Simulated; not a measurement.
**ZrN (doublet): PBE, BLYP, r2SCAN, B97M-V, PBE0, B3LYP, wB97M-V over vertical spin and charge gaps, def2-QZVPP**

How well do these functionals follow the top wave-function level for ZrN (doublet) over vertical spin and charge gaps?

Method: def2-QZVPP, all electrons in the functionals; program: unnamed code, Gaussian basis.

The runs, in order: PBE, BLYP, r2SCAN, B97M-V, PBE0, B3LYP, wB97M-V, at charge 0, doublet; charge 0, quartet; charge 1, singlet; charge 1, triplet.

2 further runs of the same task are left out: 2 set aside as unsound or not needed.

## (1) The system

The geometry is a PBE0/def2-TZVP stationary point (not a proven minimum). No spin-orbit coupling is included. Elements past krypton take def2 core potentials.

2 atoms, charge 0, spin multiplicity 2.

Atoms are counted from 1 here; the program's logs count them from 0.

Bond lengths: Zr1–N2 1.684 Å.

No dispersion term is added; B97M-V, wB97M-V hold VV10 nonlocal correlation. B3LYP takes the VWN-RPA correlation.

The geometry shown and the zero of energy belong to the point charge 0, doublet. The yardstick, UCCSD(T), and other wave-function levels (R restricted, U unrestricted, valence and pair active spaces) come from earlier runs.

## (2) PBE, charge 0, doublet

in.yaml reads:

```yaml
crystal:
  periodic: [false, false, false]
  atoms:
    - {symbol: Zr, position_ang: [0.000000, 0.000000, 0.000000]}
    - {symbol: N, position_ang: [0.000000, 0.000000, 1.683832]}
basis:
  gaussian: {orbitals: "def2-QZVPP.json"}
magnetization: {spin_polarized: true, initial_magnetization: 1}
hamiltonian: {xc: {name: PBE}}
output: {orbitals: {seedname: orbitals}}
```

Launch:

```bash
$ dft run in.yaml --threads 2 --pin off --events-out ev --progress --plain --max-ram 24576MiB --backend cuda --devices 0, --max-vram 18GiB
```

The log of the run, shortened:

```text
Functional definition: PBE
  name "PBE"
  cite "Perdew, Burke & Ernzerhof, Phys. Rev. Lett. 77, 3865 (1996) doi:10.1103/PhysRevLett.77.3865"
  parent pbe
[...]
541 factors; their error is unknown
[...]
mean field -2767.16320686 eV, -101.6913722016 hartree, gradient 1.5e-5 eV, S^2 0.755146; 7 other end points of the search recorded, 0 dependent functions left out
reference -2767.16325178 eV, -101.6913738522 hartree; 10, 9 occupied and 128, 129 virtual orbitals, 541 factors
Total energy: -2767.16325178 eV, -101.6913738522 hartree
```

It took 8.5 s on 1 × H100 (card shared with other runs) with 2 threads of AMD EPYC 7R13, shared host; peak host memory 0.78 GiB.

From the report: ⟨S²⟩ of the determinant 0.755 (pure doublet: 0.75).

## (3) PBE, charge 0, quartet

in.yaml: that of step 2 with these lines changed.

```diff
@@ -7,3 +7,3 @@
   gaussian: {orbitals: "def2-QZVPP.json"}
-magnetization: {spin_polarized: true, initial_magnetization: 1}
+magnetization: {spin_polarized: true, initial_magnetization: 3}
 hamiltonian: {xc: {name: PBE}}
```

Same command.

The log of the run, shortened:

```text
Functional definition: PBE
  name "PBE"
  cite "Perdew, Burke & Ernzerhof, Phys. Rev. Lett. 77, 3865 (1996) doi:10.1103/PhysRevLett.77.3865"
  parent pbe
[...]
541 factors; their error is unknown
[...]
mean field -2765.16556747 eV, -101.6179603079 hartree, gradient 2.5e-5 eV, S^2 3.753822; 9 other end points of the search recorded, 0 dependent functions left out
reference -2765.16560980 eV, -101.6179618635 hartree; 11, 8 occupied and 127, 130 virtual orbitals, 541 factors
Total energy: -2765.16560980 eV, -101.6179618635 hartree
```

Wall time 14 s (1 × H100 (card shared with other runs) with 2 threads of AMD EPYC 7R13, shared host); peak host memory 0.81 GiB.

From the report: ⟨S²⟩ of the determinant 3.754 (pure quartet: 3.75).

From charge 0, doublet: +192.7 kJ/mol.

## (4) PBE, charge 1, singlet

in.yaml: that of step 3 with these lines changed.

```diff
@@ -7,3 +7,4 @@
   gaussian: {orbitals: "def2-QZVPP.json"}
-magnetization: {spin_polarized: true, initial_magnetization: 3}
+total_charge: 1
+magnetization: {spin_polarized: true, initial_magnetization: 0}
 hamiltonian: {xc: {name: PBE}}
```

Launched as before.

The log of the run, shortened:

```text
Functional definition: PBE
  name "PBE"
  cite "Perdew, Burke & Ernzerhof, Phys. Rev. Lett. 77, 3865 (1996) doi:10.1103/PhysRevLett.77.3865"
  parent pbe
[...]
541 factors; their error is unknown
[...]
mean field -2760.40703218 eV, -101.4430873615 hartree, gradient 1.9e-5 eV, S^2 0.000000; 0 other end points of the search recorded, 0 dependent functions left out
reference -2760.40707143 eV, -101.4430888038 hartree; 9, 9 occupied and 129, 129 virtual orbitals, 541 factors
Total energy: -2760.40707143 eV, -101.4430888038 hartree
```

Run time: 2.7 s. Hardware: 1 × H100 (card shared with other runs) with 2 threads of AMD EPYC 7R13, shared host; peak host memory 0.78 GiB.

From the report: ⟨S²⟩ of the determinant 0.000 (pure singlet: 0.00).

From charge 0, doublet: +651.9 kJ/mol.

## (5) PBE, charge 1, triplet

in.yaml: that of step 4 with these lines changed.

```diff
@@ -8,3 +8,3 @@
 total_charge: 1
-magnetization: {spin_polarized: true, initial_magnetization: 0}
+magnetization: {spin_polarized: true, initial_magnetization: 2}
 hamiltonian: {xc: {name: PBE}}
```

The command is unchanged.

The log of the run, shortened:

```text
Functional definition: PBE
  name "PBE"
  cite "Perdew, Burke & Ernzerhof, Phys. Rev. Lett. 77, 3865 (1996) doi:10.1103/PhysRevLett.77.3865"
  parent pbe
[...]
541 factors; their error is unknown
[...]
mean field -2758.47817524 eV, -101.3722031763 hartree, gradient 7.8e-6 eV, S^2 2.003021; 12 other end points of the search recorded, 0 dependent functions left out
reference -2758.47821809 eV, -101.3722047510 hartree; 10, 8 occupied and 128, 130 virtual orbitals, 541 factors
Total energy: -2758.47821809 eV, -101.3722047510 hartree
```

It took 10 s on 1 × H100 (card shared with other runs) with 2 threads of AMD EPYC 7R13, shared host; peak host memory 0.79 GiB.

From the report: ⟨S²⟩ of the determinant 2.003 (pure triplet: 2.00).

From charge 0, doublet: +838.0 kJ/mol.

## (6) BLYP, charge 0, doublet

in.yaml reads:

```yaml
crystal:
  periodic: [false, false, false]
  atoms:
    - {symbol: Zr, position_ang: [0.000000, 0.000000, 0.000000]}
    - {symbol: N, position_ang: [0.000000, 0.000000, 1.683832]}
basis:
  gaussian: {orbitals: "def2-QZVPP.json"}
magnetization: {spin_polarized: true, initial_magnetization: 1}
hamiltonian: {xc: {name: BLYP}}
```

Launched as before.

The log of the run, shortened:

```text
Functional definition: BLYP
  name "BLYP"
  cite "Becke, Phys. Rev. A 38, 3098 (1988) doi:10.1103/PhysRevA.38.3098"
  cite "Lee, Yang & Parr, Phys. Rev. B 37, 785 (1988) doi:10.1103/PhysRevB.37.785"
[...]
541 factors; their error is unknown
[...]
mean field -2767.58282805 eV, -101.7067929957 hartree, gradient 2.9e-5 eV, S^2 0.752350; 7 other end points of the search recorded, 0 dependent functions left out
reference -2767.58307631 eV, -101.7068021191 hartree; 10, 9 occupied and 128, 129 virtual orbitals, 541 factors
Total energy: -2767.58307631 eV, -101.7068021191 hartree
```

Wall time 11 s (1 × H100 (card shared with other runs) with 2 threads of AMD EPYC 7R13, shared host); peak host memory 0.78 GiB.

From the report: ⟨S²⟩ of the determinant 0.752 (pure doublet: 0.75).

## (7) BLYP, charge 0, quartet

in.yaml: that of step 6 with these lines changed.

```diff
@@ -7,3 +7,3 @@
   gaussian: {orbitals: "def2-QZVPP.json"}
-magnetization: {spin_polarized: true, initial_magnetization: 1}
+magnetization: {spin_polarized: true, initial_magnetization: 3}
 hamiltonian: {xc: {name: BLYP}}
```

The command is unchanged.

The log of the run, shortened:

```text
Functional definition: BLYP
  name "BLYP"
  cite "Becke, Phys. Rev. A 38, 3098 (1988) doi:10.1103/PhysRevA.38.3098"
  cite "Lee, Yang & Parr, Phys. Rev. B 37, 785 (1988) doi:10.1103/PhysRevB.37.785"
[...]
541 factors; their error is unknown
[...]
mean field -2765.52677534 eV, -101.6312344525 hartree, gradient 3.1e-5 eV, S^2 3.752702; 10 other end points of the search recorded, 0 dependent functions left out
reference -2765.52702330 eV, -101.6312435646 hartree; 11, 8 occupied and 127, 130 virtual orbitals, 541 factors
Total energy: -2765.52702330 eV, -101.6312435646 hartree
```

Run time: 15 s. Hardware: 1 × H100 (card shared with other runs) with 2 threads of AMD EPYC 7R13, shared host; peak host memory 0.8 GiB.

From the report: ⟨S²⟩ of the determinant 3.753 (pure quartet: 3.75).

From charge 0, doublet: +198.4 kJ/mol.

## (8) BLYP, charge 1, singlet

in.yaml: that of step 7 with these lines changed.

```diff
@@ -7,3 +7,4 @@
   gaussian: {orbitals: "def2-QZVPP.json"}
-magnetization: {spin_polarized: true, initial_magnetization: 3}
+total_charge: 1
+magnetization: {spin_polarized: true, initial_magnetization: 0}
 hamiltonian: {xc: {name: BLYP}}
```

Launched as before.

The log of the run, shortened:

```text
Functional definition: BLYP
  name "BLYP"
  cite "Becke, Phys. Rev. A 38, 3098 (1988) doi:10.1103/PhysRevA.38.3098"
  cite "Lee, Yang & Parr, Phys. Rev. B 37, 785 (1988) doi:10.1103/PhysRevB.37.785"
[...]
541 factors; their error is unknown
[...]
mean field -2760.82367466 eV, -101.4583986902 hartree, gradient 3.5e-5 eV, S^2 0.000000; 0 other end points of the search recorded, 0 dependent functions left out
reference -2760.82394446 eV, -101.4584086053 hartree; 9, 9 occupied and 129, 129 virtual orbitals, 541 factors
Total energy: -2760.82394446 eV, -101.4584086053 hartree
```

Wall time 3.9 s (1 × H100 (card shared with other runs) with 2 threads of AMD EPYC 7R13, shared host); peak host memory 0.78 GiB.

From the report: ⟨S²⟩ of the determinant 0.000 (pure singlet: 0.00).

From charge 0, doublet: +652.2 kJ/mol.

## (9) BLYP, charge 1, triplet

in.yaml: that of step 8 with these lines changed.

```diff
@@ -8,3 +8,3 @@
 total_charge: 1
-magnetization: {spin_polarized: true, initial_magnetization: 0}
+magnetization: {spin_polarized: true, initial_magnetization: 2}
 hamiltonian: {xc: {name: BLYP}}
```

Launched as before.

The log of the run, shortened:

```text
Functional definition: BLYP
  name "BLYP"
  cite "Becke, Phys. Rev. A 38, 3098 (1988) doi:10.1103/PhysRevA.38.3098"
  cite "Lee, Yang & Parr, Phys. Rev. B 37, 785 (1988) doi:10.1103/PhysRevB.37.785"
[...]
541 factors; their error is unknown
[...]
mean field -2758.91389664 eV, -101.3882156426 hartree, gradient 2.9e-6 eV, S^2 2.002764; 12 other end points of the search recorded, 0 dependent functions left out
reference -2758.91416562 eV, -101.3882255272 hartree; 10, 8 occupied and 128, 130 virtual orbitals, 541 factors
Total energy: -2758.91416562 eV, -101.3882255272 hartree
```

It took 8.5 s on 1 × H100 (card shared with other runs) with 2 threads of AMD EPYC 7R13, shared host; peak host memory 0.79 GiB.

From the report: ⟨S²⟩ of the determinant 2.003 (pure triplet: 2.00).

From charge 0, doublet: +836.4 kJ/mol.

## (10) r2SCAN, charge 0, doublet

in.yaml reads:

```yaml
crystal:
  periodic: [false, false, false]
  atoms:
    - {symbol: Zr, position_ang: [0.000000, 0.000000, 0.000000]}
    - {symbol: N, position_ang: [0.000000, 0.000000, 1.683832]}
basis:
  gaussian: {orbitals: "def2-QZVPP.json"}
magnetization: {spin_polarized: true, initial_magnetization: 1}
hamiltonian: {xc: {name: r2SCAN}}
```

Same command.

The log of the run, shortened:

```text
Functional definition: r2SCAN
  name "r2SCAN"
  cite "Furness, Kaplan, Ning, Perdew & Sun, J. Phys. Chem. Lett. 11, 8208 (2020) doi:10.1021/acs.jpclett.0c02405"
  cite "Furness, Kaplan, Ning, Perdew & Sun, J. Phys. Chem. Lett. 11, 9248 (2020) doi:10.1021/acs.jpclett.0c03077"
  parent r2scan
[...]
541 factors; their error is unknown
[...]
mean field -2767.93628924 eV, -101.7197824548 hartree, gradient 7.5e-6 eV, S^2 0.759193; 5 other end points of the search recorded, 0 dependent functions left out
reference -2767.93631548 eV, -101.7197834192 hartree; 10, 9 occupied and 128, 129 virtual orbitals, 541 factors
Total energy: -2767.93631548 eV, -101.7197834192 hartree
```

It took 15 s on 1 × H100 (card shared with other runs) with 2 threads of AMD EPYC 7R13, shared host; peak host memory 0.83 GiB.

From the report: ⟨S²⟩ of the determinant 0.759 (pure doublet: 0.75).

## (11) r2SCAN, charge 0, quartet

in.yaml: that of step 10 with these lines changed.

```diff
@@ -7,3 +7,3 @@
   gaussian: {orbitals: "def2-QZVPP.json"}
-magnetization: {spin_polarized: true, initial_magnetization: 1}
+magnetization: {spin_polarized: true, initial_magnetization: 3}
 hamiltonian: {xc: {name: r2SCAN}}
```

The command is unchanged.

The log of the run, shortened:

```text
Functional definition: r2SCAN
  name "r2SCAN"
  cite "Furness, Kaplan, Ning, Perdew & Sun, J. Phys. Chem. Lett. 11, 8208 (2020) doi:10.1021/acs.jpclett.0c02405"
  cite "Furness, Kaplan, Ning, Perdew & Sun, J. Phys. Chem. Lett. 11, 9248 (2020) doi:10.1021/acs.jpclett.0c03077"
  parent r2scan
[...]
541 factors; their error is unknown
[...]
mean field -2766.36678011 eV, -101.6621040582 hartree, gradient 9.6e-6 eV, S^2 3.757611; 6 other end points of the search recorded, 0 dependent functions left out
reference -2766.36680318 eV, -101.6621049061 hartree; 11, 8 occupied and 127, 130 virtual orbitals, 541 factors
Total energy: -2766.36680318 eV, -101.6621049061 hartree
```

It took 15 s on 1 × H100 (card shared with other runs) with 2 threads of AMD EPYC 7R13, shared host; peak host memory 0.84 GiB.

From the report: ⟨S²⟩ of the determinant 3.758 (pure quartet: 3.75).

From charge 0, doublet: +151.4 kJ/mol.

## (12) r2SCAN, charge 1, singlet

in.yaml: that of step 11 with these lines changed.

```diff
@@ -7,3 +7,4 @@
   gaussian: {orbitals: "def2-QZVPP.json"}
-magnetization: {spin_polarized: true, initial_magnetization: 3}
+total_charge: 1
+magnetization: {spin_polarized: true, initial_magnetization: 0}
 hamiltonian: {xc: {name: r2SCAN}}
```

Same command.

The log of the run, shortened:

```text
Functional definition: r2SCAN
  name "r2SCAN"
  cite "Furness, Kaplan, Ning, Perdew & Sun, J. Phys. Chem. Lett. 11, 8208 (2020) doi:10.1021/acs.jpclett.0c02405"
  cite "Furness, Kaplan, Ning, Perdew & Sun, J. Phys. Chem. Lett. 11, 9248 (2020) doi:10.1021/acs.jpclett.0c03077"
  parent r2scan
[...]
541 factors; their error is unknown
[...]
mean field -2761.24789768 eV, -101.4739885987 hartree, gradient 1.0e-5 eV, S^2 0.000000; 0 other end points of the search recorded, 0 dependent functions left out
reference -2761.24791223 eV, -101.4739891336 hartree; 9, 9 occupied and 129, 129 virtual orbitals, 541 factors
Total energy: -2761.24791223 eV, -101.4739891336 hartree
```

It took 4.7 s on 1 × H100 (card shared with other runs) with 2 threads of AMD EPYC 7R13, shared host; peak host memory 0.82 GiB.

From the report: ⟨S²⟩ of the determinant 0.000 (pure singlet: 0.00).

From charge 0, doublet: +645.3 kJ/mol.

## (13) r2SCAN, charge 1, triplet

in.yaml: that of step 12 with these lines changed.

```diff
@@ -8,3 +8,3 @@
 total_charge: 1
-magnetization: {spin_polarized: true, initial_magnetization: 0}
+magnetization: {spin_polarized: true, initial_magnetization: 2}
 hamiltonian: {xc: {name: r2SCAN}}
```

Same command.

The log of the run, shortened:

```text
Functional definition: r2SCAN
  name "r2SCAN"
  cite "Furness, Kaplan, Ning, Perdew & Sun, J. Phys. Chem. Lett. 11, 8208 (2020) doi:10.1021/acs.jpclett.0c02405"
  cite "Furness, Kaplan, Ning, Perdew & Sun, J. Phys. Chem. Lett. 11, 9248 (2020) doi:10.1021/acs.jpclett.0c03077"
  parent r2scan
[...]
541 factors; their error is unknown
[...]
mean field -2759.67110464 eV, -101.4160425231 hartree, gradient 1.7e-5 eV, S^2 2.006425; 9 other end points of the search recorded, 0 dependent functions left out
reference -2759.67112043 eV, -101.4160431034 hartree; 10, 8 occupied and 128, 130 virtual orbitals, 541 factors
Total energy: -2759.67112043 eV, -101.4160431034 hartree
```

Wall time 7 s (1 × H100 (card shared with other runs) with 2 threads of AMD EPYC 7R13, shared host); peak host memory 0.84 GiB.

From the report: ⟨S²⟩ of the determinant 2.006 (pure triplet: 2.00).

From charge 0, doublet: +797.5 kJ/mol.

## (14) B97M-V, charge 0, doublet

in.yaml reads:

```yaml
crystal:
  periodic: [false, false, false]
  atoms:
    - {symbol: Zr, position_ang: [0.000000, 0.000000, 0.000000]}
    - {symbol: N, position_ang: [0.000000, 0.000000, 1.683832]}
basis:
  gaussian: {orbitals: "def2-QZVPP.json"}
magnetization: {spin_polarized: true, initial_magnetization: 1}
hamiltonian: {xc: {name: B97M-V}}
```

Same command.

The log of the run, shortened:

```text
Functional definition: B97M-V
  name "B97M-V"
  cite "Mardirossian & Head-Gordon, J. Chem. Phys. 142, 074111 (2015) doi:10.1063/1.4907719"
  cite "Becke, J. Chem. Phys. 107, 8554 (1997) doi:10.1063/1.475007"
  cite "Vydrov & Van Voorhis, J. Chem. Phys. 133, 244103 (2010) doi:10.1063/1.3521275"
  # Of w^i u^j: cxij and so on, Table III.
[...]
  gx(w, u) = cx00 + cx01*u + cx02*u^2 + (cx10 + cx11*u)*w
[...]
  gos(w, u) = cos00 + cos01*u + cos03*u^3 + cos10*w + cos32*w^3*u^2
[...]
      + integral(e_c_pw_mod_opposite_spin*gos(b97_w_opposite, b97_u_opposite)) + vv10(b, c)
541 factors; their error is unknown
[...]
mean field -2768.06397890 eV, -101.7244749634 hartree, gradient 3.2e-5 eV, S^2 0.758254; 4 other end points of the search recorded, 0 dependent functions left out
reference -2768.06404492 eV, -101.7244773897 hartree; 10, 9 occupied and 128, 129 virtual orbitals, 541 factors
Total energy: -2768.06404492 eV, -101.7244773897 hartree
```

Run time: 20 s. Hardware: 1 × H100 (card shared with other runs) with 2 threads of AMD EPYC 7R13, shared host; peak host memory 0.9 GiB.

From the report: ⟨S²⟩ of the determinant 0.758 (pure doublet: 0.75).

## (15) B97M-V, charge 0, quartet

in.yaml: that of step 14 with these lines changed.

```diff
@@ -7,3 +7,3 @@
   gaussian: {orbitals: "def2-QZVPP.json"}
-magnetization: {spin_polarized: true, initial_magnetization: 1}
+magnetization: {spin_polarized: true, initial_magnetization: 3}
 hamiltonian: {xc: {name: B97M-V}}
```

Same command.

The log of the run, shortened:

```text
Functional definition: B97M-V
  name "B97M-V"
  cite "Mardirossian & Head-Gordon, J. Chem. Phys. 142, 074111 (2015) doi:10.1063/1.4907719"
  cite "Becke, J. Chem. Phys. 107, 8554 (1997) doi:10.1063/1.475007"
  cite "Vydrov & Van Voorhis, J. Chem. Phys. 133, 244103 (2010) doi:10.1063/1.3521275"
  # Of w^i u^j: cxij and so on, Table III.
[...]
  gx(w, u) = cx00 + cx01*u + cx02*u^2 + (cx10 + cx11*u)*w
[...]
  gos(w, u) = cos00 + cos01*u + cos03*u^3 + cos10*w + cos32*w^3*u^2
[...]
      + integral(e_c_pw_mod_opposite_spin*gos(b97_w_opposite, b97_u_opposite)) + vv10(b, c)
541 factors; their error is unknown
[...]
mean field -2766.37575831 eV, -101.6624340010 hartree, gradient 4.8e-6 eV, S^2 3.756909; 8 other end points of the search recorded, 0 dependent functions left out
reference -2766.37581820 eV, -101.6624362019 hartree; 11, 8 occupied and 127, 130 virtual orbitals, 541 factors
Total energy: -2766.37581820 eV, -101.6624362019 hartree
```

Run time: 28 s. Hardware: 1 × H100 (card shared with other runs) with 2 threads of AMD EPYC 7R13, shared host; peak host memory 0.9 GiB.

From the report: ⟨S²⟩ of the determinant 3.757 (pure quartet: 3.75).

From charge 0, doublet: +162.9 kJ/mol.

## (16) B97M-V, charge 1, singlet

in.yaml: that of step 15 with these lines changed.

```diff
@@ -7,3 +7,4 @@
   gaussian: {orbitals: "def2-QZVPP.json"}
-magnetization: {spin_polarized: true, initial_magnetization: 3}
+total_charge: 1
+magnetization: {spin_polarized: true, initial_magnetization: 0}
 hamiltonian: {xc: {name: B97M-V}}
```

The command is unchanged.

The log of the run, shortened:

```text
Functional definition: B97M-V
  name "B97M-V"
  cite "Mardirossian & Head-Gordon, J. Chem. Phys. 142, 074111 (2015) doi:10.1063/1.4907719"
  cite "Becke, J. Chem. Phys. 107, 8554 (1997) doi:10.1063/1.475007"
  cite "Vydrov & Van Voorhis, J. Chem. Phys. 133, 244103 (2010) doi:10.1063/1.3521275"
  # Of w^i u^j: cxij and so on, Table III.
[...]
  gx(w, u) = cx00 + cx01*u + cx02*u^2 + (cx10 + cx11*u)*w
[...]
  gos(w, u) = cos00 + cos01*u + cos03*u^3 + cos10*w + cos32*w^3*u^2
[...]
      + integral(e_c_pw_mod_opposite_spin*gos(b97_w_opposite, b97_u_opposite)) + vv10(b, c)
541 factors; their error is unknown
[...]
mean field -2761.34964859 eV, -101.4777278756 hartree, gradient 1.4e-5 eV, S^2 0.000000; 0 other end points of the search recorded, 0 dependent functions left out
reference -2761.34970539 eV, -101.4777299629 hartree; 9, 9 occupied and 129, 129 virtual orbitals, 541 factors
Total energy: -2761.34970539 eV, -101.4777299629 hartree
```

Wall time 4.5 s (1 × H100 (card shared with other runs) with 2 threads of AMD EPYC 7R13, shared host); peak host memory 0.9 GiB.

From the report: ⟨S²⟩ of the determinant 0.000 (pure singlet: 0.00).

From charge 0, doublet: +647.8 kJ/mol.

## (17) B97M-V, charge 1, triplet

in.yaml: that of step 16 with these lines changed.

```diff
@@ -8,3 +8,3 @@
 total_charge: 1
-magnetization: {spin_polarized: true, initial_magnetization: 0}
+magnetization: {spin_polarized: true, initial_magnetization: 2}
 hamiltonian: {xc: {name: B97M-V}}
```

The command is unchanged.

The log of the run, shortened:

```text
Functional definition: B97M-V
  name "B97M-V"
  cite "Mardirossian & Head-Gordon, J. Chem. Phys. 142, 074111 (2015) doi:10.1063/1.4907719"
  cite "Becke, J. Chem. Phys. 107, 8554 (1997) doi:10.1063/1.475007"
  cite "Vydrov & Van Voorhis, J. Chem. Phys. 133, 244103 (2010) doi:10.1063/1.3521275"
  # Of w^i u^j: cxij and so on, Table III.
[...]
  gx(w, u) = cx00 + cx01*u + cx02*u^2 + (cx10 + cx11*u)*w
[...]
  gos(w, u) = cos00 + cos01*u + cos03*u^3 + cos10*w + cos32*w^3*u^2
[...]
      + integral(e_c_pw_mod_opposite_spin*gos(b97_w_opposite, b97_u_opposite)) + vv10(b, c)
541 factors; their error is unknown
[...]
mean field -2759.71895930 eV, -101.4178011497 hartree, gradient 8.5e-6 eV, S^2 2.005543; 9 other end points of the search recorded, 0 dependent functions left out
reference -2759.71901979 eV, -101.4178033727 hartree; 10, 8 occupied and 128, 130 virtual orbitals, 541 factors
Total energy: -2759.71901979 eV, -101.4178033727 hartree
```

It took 21 s on 1 × H100 (card shared with other runs) with 2 threads of AMD EPYC 7R13, shared host; peak host memory 0.93 GiB.

From the report: ⟨S²⟩ of the determinant 2.006 (pure triplet: 2.00).

From charge 0, doublet: +805.2 kJ/mol.

(Continued in part 2 of 2.)
